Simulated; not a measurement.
# W: a trial structure relaxed, part 4 of 4

The task: take a trial cell of W to zero force and stress.

DFT PBE, scalar-relativistic, plane waves, PAW. The steps go on from the part before.

## Step 5: Variant: mp_grid.shift [0.5, 0.5, 0.5], chi_scale 0.3

input.yaml reads:

```yaml
crystal:
  lattice:
    - [5.3530857464, 0.0, 0.0]
    - [0.0, 5.3530857464, 0.0]
    - [0.0, 0.0, 4.6053714209]
  atoms:
    - { symbol: W, position: [0.4427207048, 0.7527987894, 0.0] }
    - { symbol: W, position: [0.5572792952, 0.2472012106, 0.0] }
    - { symbol: W, position: [0.7527987894, 0.5572792952, 0.5] }
    - { symbol: W, position: [0.2472012106, 0.4427207048, 0.5] }
    - { symbol: W, position: [0.9427207048, 0.7472012106, 0.0] }
    - { symbol: W, position: [0.0572792952, 0.2527987894, 0.0] }
    - { symbol: W, position: [0.7472012106, 0.0572792952, 0.5] }
    - { symbol: W, position: [0.2527987894, 0.9427207048, 0.5] }
basis:
  ecutwfc: 420
kpoints:
  mp_grid: { grid: [8, 8, 8], shift: [0.5, 0.5, 0.5] }
hamiltonian:
  xc: pbe
scf:
  occupations: { method: gaussian, width: 0.1 }
  initial_density: { chi_scale: 0.3 }
output:
  forces: true
  eigenvalues: true
  stress: true
```

Started as:

```console
dft run input.yaml --threads 1 --pin off --max-ram 2560MiB --backend cpu --events-out ev --progress --plain --runs-dir out
```

What it wrote, cut to the lines that bear on the results:

```text
Warning: RAYON_NUM_THREADS=1 ignored (pool sized by the plan → 1); use --threads N
[...]
Pseudopotentials: kind: paw
Pseudopotential: W, paw, valence charge 14, recommended cutoff 420 eV (normal), W.paw
Functional definition: PBE
[...]
Crystal: 8 atoms, lattice volume = 131.969 Å³
Basis set: ecut = 420 eV, 2583 PW (Γ), exchange–correlation on 72×72×64 points (8 copies of the dense FFT grid, shifted against one another)
[...]
  atom   5  W     -0.01716078     0.03142716     0.00000000
  atom   6  W      0.01716078    -0.03142716     0.00000000
  atom   7  W      0.03142716     0.01716078     0.00000000
  atom   8  W     -0.03142716    -0.01716078     0.00000000
[...]
--- Stress (GPa, compression-positive) ---
        0.019460       0.000000       0.000000
        0.000000       0.019460       0.000000
        0.000000       0.000000       0.225791
  P = ⅓ Tr σ = 0.0882 GPa (0.882 kbar)
--- Band table (eV; the first three rows and the last of 40) ---
[...]
```

It took 22 s on 1 thread of Intel Xeon at 2.70GHz, shared host; peak memory 0.54 GiB.

```csv
run,ending,energy change,pressure (GPa),gap (eV),force (eV/Å),cycles,time
step 4,converged,0,0.0,0.00,0.01,-,3.2 min
variant,converged,+2.6 meV/atom,0.1,0.00,0.04,7,22 s
```

Changing the k-point mesh and start moves the energy by +2.6 meV/atom, and the largest force goes from 0.01 to 0.04 eV/Å. Sampling errors of the energy have no fixed sign. The other settings changed steer the path, not the converged energy, so the shift is the mesh's.

## Step 6: Results

This closing draws on all 4 parts. Changes of volume or cell count from the first structure of part 1.

| quantity | value |
| --- | --- |
| symmetry at the end (tolerance 0.05 Å) | space group P4_2/mbc (No. 135) |
| conventional cell | a = 5.353 Å, b = 5.353 Å, c = 4.605 Å, α = 90.00°, β = 90.00°, γ = 90.00° |
| volume | 16.50 Å³/atom |
| energy over the standard state | +0.31 eV/atom |
| gap on the mesh | none (metal) |

**Reading.** The space group P4_2/mbc (No. 135) is kept, and the volume per atom grows by 0.9 % from the first guess. It lies above the element's standard state, so it is metastable at best. No finished test with a distortion of lower symmetry is shown, so the end may be a saddle point. Spin-orbit coupling is left out for W.
